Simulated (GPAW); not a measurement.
The system is TaN.

```
Ta N
1.0
     0.00000    2.17900    2.17900
     2.17900    0.00000    2.17900
     2.17900    2.17900    0.00000
Ta N
1 1
Cartesian
  2.1790 2.1790 2.1790
  0.0000 0.0000 0.0000
```

Base run:

| Item | Value |
| --- | --- |
| Program | GPAW 26.7.0 |
| Functional | PBEsol |
| Potentials or basis | PAW data sets generated in the run's folder for this functional |
| Cutoff | 800 eV |
| Basis | pw |
| k mesh | 10 × 10 × 10 |
| Occupations | fermi-dirac, width 0.05 eV |
| Spin | no spin polarisation |
| Hubbard terms | Ta d U = 8 eV |

Its results: pressure 29.7 GPa.

**Question.** The run is repeated on the same cell with these changes: hubbard terms from Ta d U = 8 eV to Ta d U = 2 eV. What comes out?

**Answer.** Pressure 9.4 GPa.

Caveats: U without spin polarisation on a metal has little footing; the pressure on the cell as given is tens of GPa (some runs).

Cost: of two timed runs behind this (PBEsol+U band structure; inputs of 2 atoms), the shorter needed 44 s of wall time and the longer 49 s, on one thread of Arm Neoverse V1. The hosts were shared, so the times are rough.
